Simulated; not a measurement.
# CH5Cl2NSi: a spread of methods and bases

How do the results and run time of CH5Cl2NSi respond when the settings are drawn wide?

Program: an electronic-structure code, Gaussian basis. Level of theory: the settings change from run to run. These are calculated values, not measurements.

## 1. The relaxed structure

An earlier PBE0-D4 in a triple-zeta def2 set relaxation fixed the geometry.

10 atoms, charge 0, spin multiplicity 1.

Atoms are counted from 1 here; the program's logs count them from 0.

Bond lengths: C1–Si2 1.845 Å, C1–H6 1.093 Å, C1–H7 1.092 Å, C1–H8 1.091 Å, Si2–N3 1.698 Å, Si2–Cl4 2.049 Å, Si2–Cl5 2.066 Å, N3–H9 1.008 Å, N3–H10 1.008 Å. Angles: Si2–C1–H6 110.3°, Si2–C1–H7 110.1°, Si2–C1–H8 110.4°, H6–C1–H7 108.8°, H6–C1–H8 108.1°, H7–C1–H8 109.1°, C1–Si2–N3 111.6°, C1–Si2–Cl4 111.5°, C1–Si2–Cl5 107.5°, N3–Si2–Cl4 106.1°, N3–Si2–Cl5 113.6°, Cl4–Si2–Cl5 106.3°, Si2–N3–H9 119.6°, Si2–N3–H10 119.7°, H9–N3–H10 111.3°.

## 2. B3LYP5/pcseg-2

Set apart from the defaults: multiplicity 3, coordinates scaled by 0.96.

Contents of in.yaml:

```yaml
crystal:
  periodic: [false, false, false]
  atoms:
    - {symbol: C, position_ang: [-1.301845, -0.402339, 0.094771]}
    - {symbol: Si, position_ang: [0.250809, 0.288186, -0.404539]}
    - {symbol: N, position_ang: [1.457017, -0.159324, 0.596040]}
    - {symbol: Cl, position_ang: [0.771841, -0.327647, -2.198983]}
    - {symbol: Cl, position_ang: [0.015930, 2.253221, -0.537350]}
    - {symbol: H, position_ang: [-1.549393, -0.078263, 1.061715]}
    - {symbol: H, position_ang: [-1.248736, -1.448975, 0.092683]}
    - {symbol: H, position_ang: [-2.064196, -0.096873, -0.555443]}
    - {symbol: H, position_ang: [2.375756, -0.071303, 0.306164]}
    - {symbol: H, position_ang: [1.372591, -0.005737, 1.547824]}
basis:
  gaussian: {orbitals: pcseg-2}
magnetization: {spin_polarized: true, initial_magnetization: 2}
hamiltonian: {xc: {name: B3LYP5}}
```

Started as:

```sh
> dft run in.yaml --threads 4 --pin off --events-out ev --progress --plain --max-ram 10444MiB
```

Log:

```text
Functional definition: B3LYP5
  name "B3LYP5"
  cite "Stephens, Devlin, Chabalowski & Frisch, J. Phys. Chem. 98, 11623 (1994) doi:10.1021/j100096a001"
  cite "Becke, Phys. Rev. A 38, 3098 (1988) doi:10.1103/PhysRevA.38.3098"
  cite "Lee, Yang & Parr, Phys. Rev. B 37, 785 (1988) doi:10.1103/PhysRevB.37.785"
  cite "Vosko, Wilk & Nusair, Can. J. Phys. 58, 1200 (1980) doi:10.1139/p80-159"
  parameter a0 = 0.2
  parameter ax = 0.72
  parameter ac = 0.81
  exchange = (1 - a0 - ax)*slater_x + ax*b88_x + a0*exact_x
  correlation = (1 - ac)*vwn5_c + ac*lyp_c
1401 factors; their error is unknown
mean field evaluation 1: about -35505.0334 eV, gradient 6.7e1 eV
mean field evaluation 2: about -35451.7602 eV, gradient 1.1e2 eV
mean field evaluation 4: about -35520.5187 eV, gradient 3.0e1 eV
mean field evaluation 8: about -35525.9521 eV, gradient 5.0e-1 eV
mean field evaluation 16: about -35526.0710 eV, gradient 4.1e-3 eV
mean field -35526.07095721 eV, -1305.5590272419 hartree, gradient 4.7e-5 eV, S^2 2.004698; 2 other end points of the search recorded, 0 dependent functions left out
reference -35526.07124125 eV, -1305.5590376801 hartree; 34, 32 occupied and 198, 200 virtual orbitals, 1401 factors
Total energy: -35526.07124125 eV, -1305.5590376801 hartree
```

Run time: 10 s. Hardware: 4 threads of Arm Neoverse V1, shared host; peak memory 0.85 GiB.

⟨S²⟩ 2.005.

## 3. B3LYP5/def2-mTZVP

Set apart from the defaults: a grid of angular degree 11, finite nuclei, the search for lower states set to full.

Contents of in.yaml:

```yaml
crystal:
  periodic: [false, false, false]
  atoms:
    - {symbol: C, position_ang: [-1.356088, -0.419103, 0.098719]}
    - {symbol: Si, position_ang: [0.261260, 0.300193, -0.421395]}
    - {symbol: N, position_ang: [1.517726, -0.165962, 0.620876]}
    - {symbol: Cl, position_ang: [0.804001, -0.341299, -2.290607]}
    - {symbol: Cl, position_ang: [0.016594, 2.347106, -0.559740]}
    - {symbol: H, position_ang: [-1.613951, -0.081524, 1.105953]}
    - {symbol: H, position_ang: [-1.300766, -1.509349, 0.096545]}
    - {symbol: H, position_ang: [-2.150205, -0.100910, -0.578587]}
    - {symbol: H, position_ang: [2.474746, -0.074274, 0.318920]}
    - {symbol: H, position_ang: [1.429782, -0.005976, 1.612317]}
basis:
  gaussian: {orbitals: def2-mTZVP, final_grid: {core_spheres: 5, valence_spheres: 4, degree: 11}, nuclear_model: gaussian}
hamiltonian: {xc: {name: B3LYP5}}
scf: {lower_state_search: full}
output: {forces: true}
```

The command is unchanged.

Log, shortened:

```text
Functional definition: B3LYP5
  name "B3LYP5"
  cite "Stephens, Devlin, Chabalowski & Frisch, J. Phys. Chem. 98, 11623 (1994) doi:10.1021/j100096a001"
  cite "Becke, Phys. Rev. A 38, 3098 (1988) doi:10.1103/PhysRevA.38.3098"
  cite "Lee, Yang & Parr, Phys. Rev. B 37, 785 (1988) doi:10.1103/PhysRevB.37.785"
  cite "Vosko, Wilk & Nusair, Can. J. Phys. 58, 1200 (1980) doi:10.1139/p80-159"
[...]
1062 factors; integrals over basis functions are off by at most 1.2e-3 eV
[...]
mean field -35531.58342575 eV, -1305.7616067242 hartree, gradient 3.4e-5 eV, S^2 0.000000; 0 other end points of the search recorded, 0 dependent functions left out
[...]
reference -35531.58361525 eV, -1305.7616136882 hartree; 33, 33 occupied and 86, 86 virtual orbitals, 1062 factors
Total energy: -35531.58361525 eV, -1305.7616136882 hartree
Atom 0 at    -1.356088    -0.419103     0.098719 Å, force    -0.046757    -0.154296     0.067378 eV/Å
Atom 1 at     0.261260     0.300193    -0.421395 Å, force    -0.195565    -0.138518     0.243694 eV/Å
Atom 2 at     1.517726    -0.165962     0.620876 Å, force     0.066161     0.034617    -0.055276 eV/Å
Atom 3 at     0.804001    -0.341299    -2.290607 Å, force     0.142829    -0.168601    -0.518657 eV/Å
Atom 4 at     0.016594     2.347106    -0.559740 Å, force    -0.036866     0.563709    -0.062190 eV/Å
Atom 5 at    -1.613951    -0.081524     1.105953 Å, force    -0.089492    -0.042916    -0.041344 eV/Å
Atom 6 at    -1.300766    -1.509349     0.096545 Å, force     0.011415     0.093791     0.056157 eV/Å
Atom 7 at    -2.150205    -0.100910    -0.578587 Å, force    -0.072544    -0.034240     0.024096 eV/Å
Atom 8 at     2.474746    -0.074274     0.318920 Å, force     0.195911    -0.098969     0.036099 eV/Å
Atom 9 at     1.429782    -0.005976     1.612317 Å, force     0.024908    -0.054577     0.250043 eV/Å
Dipole moment:     0.040731    -0.191274     0.507819 e Å
```

Wall time 1.2 s (4 threads of Arm Neoverse V1, shared host).

Largest force 0.568 eV/Å, dipole 2.61 D.

## 4. PBE0/ANO-RCC-VTZP

Set apart from the defaults: atoms shaken by 0.08 Å, relativity set to scalar, high accuracy.

Contents of in.yaml:

```yaml
crystal:
  periodic: [false, false, false]
  atoms:
    - {symbol: C, position_ang: [-1.216728, -0.491958, -0.099991]}
    - {symbol: Si, position_ang: [0.279765, 0.468309, -0.414641]}
    - {symbol: N, position_ang: [1.389409, -0.174586, 0.765180]}
    - {symbol: Cl, position_ang: [0.852595, -0.247346, -2.206760]}
    - {symbol: Cl, position_ang: [0.005074, 2.488511, -0.687670]}
    - {symbol: H, position_ang: [-1.689491, -0.166758, 1.147163]}
    - {symbol: H, position_ang: [-1.374578, -1.484171, 0.102408]}
    - {symbol: H, position_ang: [-2.237986, -0.169923, -0.572768]}
    - {symbol: H, position_ang: [2.502102, 0.009378, 0.357287]}
    - {symbol: H, position_ang: [1.425706, -0.027621, 1.720826]}
basis:
  gaussian: {orbitals: ANO-RCC-VTZP}
hamiltonian: {xc: {name: PBE0}, pseudopotentials: {relativity: scalar}}
accuracy: high
output: {forces: true}
```

Same command.

Log, shortened:

```text
Functional definition: PBE0
  name "PBE0"
  cite "Adamo & Barone, J. Chem. Phys. 110, 6158 (1999) doi:10.1063/1.478522"
  cite "Perdew, Burke & Ernzerhof, Phys. Rev. Lett. 77, 3865 (1996) doi:10.1103/PhysRevLett.77.3865"
  parent pbe
[...]
4362 factors; integrals over basis functions are off by at most 4.1e-9 eV
[...]
mean field -35616.97743778 eV, -1308.8997787840 hartree, gradient 4.1e-8 eV, S^2 0.000000; 0 other end points of the search recorded, 0 dependent functions left out
[...]
reference -35616.97744293 eV, -1308.8997789733 hartree; 33, 33 occupied and 199, 199 virtual orbitals, 4362 factors
Total energy: -35616.97744293 eV, -1308.8997789733 hartree
Relativity: scalar
Atom 0 at    -1.216728    -0.491958    -0.099991 Å, force    -5.726820     4.186507     3.687272 eV/Å
Atom 1 at     0.279765     0.468309    -0.414641 Å, force     0.276978    -1.246687     1.106505 eV/Å
Atom 2 at     1.389409    -0.174586     0.765180 Å, force     4.525698     1.048609    -4.706895 eV/Å
Atom 3 at     0.852595    -0.247346    -2.206760 Å, force     0.746752    -0.070427    -0.901905 eV/Å
Atom 4 at     0.005074     2.488511    -0.687670 Å, force    -0.004624    -0.200914     0.321879 eV/Å
Atom 5 at    -1.689491    -0.166758     1.147163 Å, force     1.737115    -0.389923    -3.226636 eV/Å
Atom 6 at    -1.374578    -1.484171     0.102408 Å, force     0.825928    -2.832912    -0.220896 eV/Å
Atom 7 at    -2.237986    -0.169923    -0.572768 Å, force     2.085837    -0.298421     0.145235 eV/Å
Atom 8 at     2.502102     0.009378     0.357287 Å, force    -4.210998    -0.777013     1.724872 eV/Å
Atom 9 at     1.425706    -0.027621     1.720826 Å, force    -0.255866     0.581179     2.070569 eV/Å
Dipole moment:     0.046592    -0.062531     0.429950 e Å
```

It took 3.9 min on 4 threads of Arm Neoverse V1, shared host; peak memory 2.1 GiB.

Largest force 7.995 eV/Å, dipole 2.10 D.

## 5. HSE06/6-31++G**

This run has multiplicity 3, restricted open-shell orbitals, atoms shaken by 0.08 Å, the search for lower states set to off.

Contents of in.yaml:

```yaml
crystal:
  periodic: [false, false, false]
  atoms:
    - {symbol: C, position_ang: [-1.406163, -0.455860, 0.131392]}
    - {symbol: Si, position_ang: [0.325985, 0.390903, -0.462846]}
    - {symbol: N, position_ang: [1.798557, -0.277526, 0.630640]}
    - {symbol: Cl, position_ang: [0.749019, -0.335238, -2.256071]}
    - {symbol: Cl, position_ang: [0.100274, 2.420838, -0.771738]}
    - {symbol: H, position_ang: [-1.581944, -0.216474, 0.978088]}
    - {symbol: H, position_ang: [-1.283892, -1.427418, -0.082077]}
    - {symbol: H, position_ang: [-2.171320, -0.218314, -0.540680]}
    - {symbol: H, position_ang: [2.442961, -0.043926, 0.301116]}
    - {symbol: H, position_ang: [1.340902, -0.016556, 1.597136]}
basis:
  gaussian: {orbitals: "6-31++G**"}
magnetization: {spin_polarized: false, initial_magnetization: 2}
hamiltonian: {xc: {name: HSE06}}
scf: {lower_state_search: off}
output: {forces: true}
```

Same command.

Log, shortened:

```text
Functional definition: HSE06
  name "HSE06"
  cite "Heyd, Scuseria & Ernzerhof, J. Chem. Phys. 118, 8207 (2003) doi:10.1063/1.1564060"
  cite "Krukau, Vydrov, Izmaylov & Scuseria, J. Chem. Phys. 125, 224106 (2006) doi:10.1063/1.2404663"
  cite "Heyd & Scuseria, J. Chem. Phys. 120, 7274 (2004) doi:10.1063/1.1668634"
  cite "Ernzerhof & Perdew, J. Chem. Phys. 109, 3313 (1998) doi:10.1063/1.476928"
  cite "Perdew, Burke & Ernzerhof, Phys. Rev. Lett. 77, 3865 (1996) doi:10.1103/PhysRevLett.77.3865"
  parent pbe
[...]
  # The whole range is PBE's own exchange, as in plane waves. The composition of these papers is wPBEh.
[...]
1200 factors; integrals over basis functions are off by at most 1.2e-3 eV
140 factors; integrals over basis functions are off by at most 1.2e-6 eV
[...]
Atom 1 at     0.325985     0.390903    -0.462846 Å, force    -3.293579    -0.181916     2.015076 eV/Å
Atom 2 at     1.798557    -0.277526     0.630640 Å, force   -25.821645    -7.875605    12.772228 eV/Å
Atom 3 at     0.749019    -0.335238    -2.256071 Å, force     0.518992    -0.971016    -1.801349 eV/Å
Atom 4 at     0.100274     2.420838    -0.771738 Å, force    -0.214745     1.208549    -0.357389 eV/Å
Atom 5 at    -1.581944    -0.216474     0.978088 Å, force    -2.421707     2.874319    11.324121 eV/Å
Atom 6 at    -1.283892    -1.427418    -0.082077 Å, force     0.704435    -4.204154    -0.019020 eV/Å
Atom 7 at    -2.171320    -0.218314    -0.540680 Å, force    -1.409143     1.126502    -1.125896 eV/Å
Atom 8 at     2.442961    -0.043926     0.301116 Å, force    25.358215     8.198706   -10.985886 eV/Å
Atom 9 at     1.340902    -0.016556     1.597136 Å, force     1.917129    -0.768063    -0.983958 eV/Å
Dipole moment:     0.220806    -0.440550     0.175018 e Å
Checks for a lower state left out: stability, starts, cluster_reference, orbital_swaps, neighbouring_geometries, increment
```

It took 4.9 s on 4 threads of Arm Neoverse V1, shared host.

Largest force 29.865 eV/Å, dipole 2.51 D.

## 6. LC-wPBE/def2-TZVPP

Contents of in.yaml:

```yaml
crystal:
  periodic: [false, false, false]
  atoms:
    - {symbol: C, position_ang: [-1.356088, -0.419103, 0.098719]}
    - {symbol: Si, position_ang: [0.261260, 0.300193, -0.421395]}
    - {symbol: N, position_ang: [1.517726, -0.165962, 0.620876]}
    - {symbol: Cl, position_ang: [0.804001, -0.341299, -2.290607]}
    - {symbol: Cl, position_ang: [0.016594, 2.347106, -0.559740]}
    - {symbol: H, position_ang: [-1.613951, -0.081524, 1.105953]}
    - {symbol: H, position_ang: [-1.300766, -1.509349, 0.096545]}
    - {symbol: H, position_ang: [-2.150205, -0.100910, -0.578587]}
    - {symbol: H, position_ang: [2.474746, -0.074274, 0.318920]}
    - {symbol: H, position_ang: [1.429782, -0.005976, 1.612317]}
basis:
  gaussian: {orbitals: def2-TZVPP}
hamiltonian: {xc: {name: LC-wPBE}}
```

Launched as before.

Log, shortened:

```text
Functional definition: LC-wPBE
  name "LC-wPBE"
  cite "Vydrov & Scuseria, J. Chem. Phys. 125, 234109 (2006) doi:10.1063/1.2409292"
  cite "Heyd & Scuseria, J. Chem. Phys. 120, 7274 (2004) doi:10.1063/1.1668634"
  cite "Ernzerhof & Perdew, J. Chem. Phys. 109, 3313 (1998) doi:10.1063/1.476928"
  cite "Perdew, Burke & Ernzerhof, Phys. Rev. Lett. 77, 3865 (1996) doi:10.1103/PhysRevLett.77.3865"
  parent pbe
[...]
1506 factors; their error is unknown
410 factors; integrals over basis functions are off by at most 3.3e-5 eV
[...]
mean field -35527.38978994 eV, -1305.6074934505 hartree, gradient 5.7e-5 eV, S^2 0.000000; 0 other end points of the search recorded, 0 dependent functions left out
reference -35527.38978994 eV, -1305.6074934508 hartree; 33, 33 occupied and 225, 225 virtual orbitals, 1506 factors
Total energy: -35527.38978994 eV, -1305.6074934508 hartree
```

Run time: 3.1 s. Hardware: 4 threads of Arm Neoverse V1, shared host.

## 7. PBEsol/ANO-RCC-VTZP

Set apart from the defaults: charge -1, multiplicity 2, D4 dispersion.

Edit in.yaml of step 6 so:

```diff
@@ -14,3 +14,5 @@
 basis:
-  gaussian: {orbitals: def2-TZVPP}
-hamiltonian: {xc: {name: LC-wPBE}}
+  gaussian: {orbitals: ANO-RCC-VTZP}
+total_charge: -1
+magnetization: {spin_polarized: true, initial_magnetization: 1}
+hamiltonian: {xc: {name: PBEsol}, dispersion: d4}
```

Same command.

Log:

```text
Functional definition: PBEsol
  name "PBEsol"
  cite "Perdew et al., Phys. Rev. Lett. 100, 136406 (2008) doi:10.1103/PhysRevLett.100.136406"
  cite "Perdew, Burke & Ernzerhof, Phys. Rev. Lett. 77, 3865 (1996) doi:10.1103/PhysRevLett.77.3865"
  parent pbesol
  exchange = pbesol_x
  correlation = pbesol_c
1738 factors; their error is unknown
mean field evaluation 1: about -35540.5553 eV, gradient 5.4e1 eV
mean field evaluation 2: about -35491.6161 eV, gradient 1.0e2 eV
mean field evaluation 4: about -35551.8878 eV, gradient 1.3e1 eV
mean field evaluation 8: about -35552.8877 eV, gradient 1.3e-1 eV
mean field evaluation 16: about -35552.8499 eV, gradient 3.2e-3 eV
mean field evaluation 32: about -35552.8318 eV, gradient 1.2e0 eV
mean field -35552.84989344 eV, -1306.5431349969 hartree, gradient 1.9e-5 eV, S^2 0.750186; 8 other end points of the search recorded, 0 dependent functions left out
reference -35552.84994842 eV, -1306.5431370171 hartree; 34, 33 occupied and 198, 199 virtual orbitals, 1738 factors
Total energy: -35552.96011538 eV, -1306.5471855784 hartree
Relativity: scalar
```

Wall time 18 s (4 threads of Arm Neoverse V1, shared host); peak memory 0.77 GiB.

⟨S²⟩ 0.750.

## 8. BLYP/aug-cc-pVTZ

This run has finite nuclei, D3(BJ) with three-body dispersion, the search for lower states set to off.

Edit in.yaml of step 7 so:

```diff
@@ -14,5 +14,4 @@
 basis:
-  gaussian: {orbitals: ANO-RCC-VTZP}
-total_charge: -1
-magnetization: {spin_polarized: true, initial_magnetization: 1}
-hamiltonian: {xc: {name: PBEsol}, dispersion: d4}
+  gaussian: {orbitals: aug-cc-pVTZ, nuclear_model: gaussian}
+hamiltonian: {xc: {name: BLYP}, dispersion: d3bjatm}
+scf: {lower_state_search: off}
```

Same command.

Log, shortened:

```text
Functional definition: BLYP
  name "BLYP"
  cite "Becke, Phys. Rev. A 38, 3098 (1988) doi:10.1103/PhysRevA.38.3098"
  cite "Lee, Yang & Parr, Phys. Rev. B 37, 785 (1988) doi:10.1103/PhysRevB.37.785"
[...]
1744 factors; their error is unknown
[...]
mean field -35536.74309044 eV, -1305.9512209041 hartree, gradient 4.8e-6 eV, S^2 0.000000; 0 other end points of the search recorded, 0 dependent functions left out
reference -35536.74351539 eV, -1305.9512365208 hartree; 33, 33 occupied and 324, 324 virtual orbitals, 1744 factors
Total energy: -35537.36807148 eV, -1305.9741885338 hartree
Checks for a lower state left out: stability, starts, cluster_reference, orbital_swaps, neighbouring_geometries, increment
```

Wall time 3.3 s (4 threads of Arm Neoverse V1, shared host); peak memory 0.72 GiB.

## 9. CAM-B3LYP/STO-3G

Edit in.yaml of step 8 so:

```diff
@@ -14,4 +14,4 @@
 basis:
-  gaussian: {orbitals: aug-cc-pVTZ, nuclear_model: gaussian}
-hamiltonian: {xc: {name: BLYP}, dispersion: d3bjatm}
-scf: {lower_state_search: off}
+  gaussian: {orbitals: STO-3G}
+hamiltonian: {xc: {name: CAM-B3LYP}}
+output: {forces: true}
```

Launched as before.

Log, shortened:

```text
Functional definition: CAM-B3LYP
  name "CAM-B3LYP"
  cite "Yanai, Tew & Handy, Chem. Phys. Lett. 393, 51 (2004) doi:10.1016/j.cplett.2004.06.011"
  cite "Iikura, Tsuneda, Yanai & Hirao, J. Chem. Phys. 115, 3540 (2001) doi:10.1063/1.1383587"
  cite "Becke, Phys. Rev. A 38, 3098 (1988) doi:10.1103/PhysRevA.38.3098"
  cite "Lee, Yang & Parr, Phys. Rev. B 37, 785 (1988) doi:10.1103/PhysRevB.37.785"
  cite "Vosko, Wilk & Nusair, Can. J. Phys. 58, 1200 (1980) doi:10.1139/p80-159"
[...]
  # Exact exchange under (alpha + beta erf(omega r))/r, Becke's under what is left of 1/r.
[...]
499 factors; integrals over basis functions are off by at most 4.6e-5 eV
212 factors; integrals over basis functions are off by at most 1.7e-6 eV
[...]
mean field -35135.84022854 eV, -1291.2183124710 hartree, gradient 6.2e-6 eV, S^2 0.000000; 0 other end points of the search recorded, 0 dependent functions left out
[...]
Atom 0 at    -1.356088    -0.419103     0.098719 Å, force    -0.158342     0.038281     0.098306 eV/Å
Atom 1 at     0.261260     0.300193    -0.421395 Å, force    -0.000360    -0.601838     0.842568 eV/Å
Atom 2 at     1.517726    -0.165962     0.620876 Å, force    -0.982314    -0.187936    -0.823832 eV/Å
Atom 3 at     0.804001    -0.341299    -2.290607 Å, force     0.303004    -0.385893    -1.019673 eV/Å
Atom 4 at     0.016594     2.347106    -0.559740 Å, force    -0.104409     1.075521    -0.038786 eV/Å
Atom 5 at    -1.613951    -0.081524     1.105953 Å, force    -0.036899    -0.035128     0.042858 eV/Å
Atom 6 at    -1.300766    -1.509349     0.096545 Å, force    -0.060225    -0.078953     0.007665 eV/Å
Atom 7 at    -2.150205    -0.100910    -0.578587 Å, force    -0.103476    -0.043122    -0.037892 eV/Å
Atom 8 at     2.474746    -0.074274     0.318920 Å, force     1.262876     0.108652    -0.367996 eV/Å
Atom 9 at     1.429782    -0.005976     1.612317 Å, force    -0.119855     0.110415     1.296782 eV/Å
Dipole moment:     0.010240    -0.297604     0.662428 e Å
```

Wall time 0.8 s (4 threads of Arm Neoverse V1, shared host).

Largest force 1.320 eV/Å, dipole 3.49 D.

## 10. B3LYP5/pcseg-2

Options: charge +1, multiplicity 2, coordinates scaled by 1.05, a grid of angular degree 23.

Contents of in.yaml:

```yaml
crystal:
  periodic: [false, false, false]
  atoms:
    - {symbol: C, position_ang: [-1.423893, -0.440058, 0.103655]}
    - {symbol: Si, position_ang: [0.274323, 0.315203, -0.442464]}
    - {symbol: N, position_ang: [1.593612, -0.174260, 0.651919]}
    - {symbol: Cl, position_ang: [0.844201, -0.358364, -2.405137]}
    - {symbol: Cl, position_ang: [0.017424, 2.464461, -0.587727]}
    - {symbol: H, position_ang: [-1.694648, -0.085600, 1.161251]}
    - {symbol: H, position_ang: [-1.365805, -1.584817, 0.101373]}
    - {symbol: H, position_ang: [-2.257715, -0.105955, -0.607516]}
    - {symbol: H, position_ang: [2.598483, -0.077988, 0.334866]}
    - {symbol: H, position_ang: [1.501271, -0.006275, 1.692932]}
basis:
  gaussian: {orbitals: pcseg-2, final_grid: {core_spheres: 8, valence_spheres: 7, degree: 23}}
total_charge: 1
magnetization: {spin_polarized: true, initial_magnetization: 1}
hamiltonian: {xc: {name: B3LYP5}}
```

Launched as before.

Log, shortened:

```text
Functional definition: B3LYP5
  name "B3LYP5"
  cite "Stephens, Devlin, Chabalowski & Frisch, J. Phys. Chem. 98, 11623 (1994) doi:10.1021/j100096a001"
  cite "Becke, Phys. Rev. A 38, 3098 (1988) doi:10.1103/PhysRevA.38.3098"
  cite "Lee, Yang & Parr, Phys. Rev. B 37, 785 (1988) doi:10.1103/PhysRevB.37.785"
  cite "Vosko, Wilk & Nusair, Can. J. Phys. 58, 1200 (1980) doi:10.1139/p80-159"
[...]
1401 factors; their error is unknown
[...]
mean field -35522.88366730 eV, -1305.4418964981 hartree, gradient 1.3e-5 eV, S^2 0.759244; 9 other end points of the search recorded, 0 dependent functions left out
reference -35522.88395134 eV, -1305.4419069363 hartree; 33, 32 occupied and 199, 200 virtual orbitals, 1401 factors
Total energy: -35522.88395134 eV, -1305.4419069363 hartree
```

Wall time 19 s (4 threads of Arm Neoverse V1, shared host); peak memory 0.96 GiB.

⟨S²⟩ 0.759.

## 11. The runs in one table

```tsv
level	charge	multiplicity	geometry	functions	energy (eV)	time
B3LYP5/pcseg-2	0	3	scaled	232	-35526.071	10 s
B3LYP5/def2-mTZVP	0	1	relaxed	119	-35531.584	1.2 s
PBE0/ANO-RCC-VTZP	0	1	shaken	232	-35616.977	3.9 min
HSE06/6-31++G**	0	3	shaken	137	-35508.541	4.9 s
LC-wPBE/def2-TZVPP	0	1	relaxed	258	-35527.390	3.1 s
PBEsol/ANO-RCC-VTZP	-1	2	relaxed	232	-35552.960	18 s
BLYP/aug-cc-pVTZ	0	1	relaxed	357	-35537.368	3.3 s
CAM-B3LYP/STO-3G	0	1	relaxed	42	-35135.840	0.8 s
B3LYP5/pcseg-2	1	2	scaled	232	-35522.884	19 s
```

## 12. Summary of results

| quantity | value |
| --- | --- |
| runs | 9 |
| quickest | CAM-B3LYP/STO-3G, 0.8 s |
| slowest | PBE0/ANO-RCC-VTZP, 3.9 min |
| spread of total energies, same state and geometry | 401.5 eV |
| dipole, same state and geometry | 2.61 to 3.49 D |

What this shows: Run time spans a factor of 296, from CAM-B3LYP/STO-3G to PBE0/ANO-RCC-VTZP. The jobs differ in tasks and options as well as level. The totals spread over 402 eV; they can't be compared across methods or bases. At the PBE0-D4/def2-TZVP geometry and in the same state, runs without warnings or point charges leave forces up to 1.32 eV/Å (CAM-B3LYP/STO-3G), against 8.0 eV/Å where the atoms were moved.
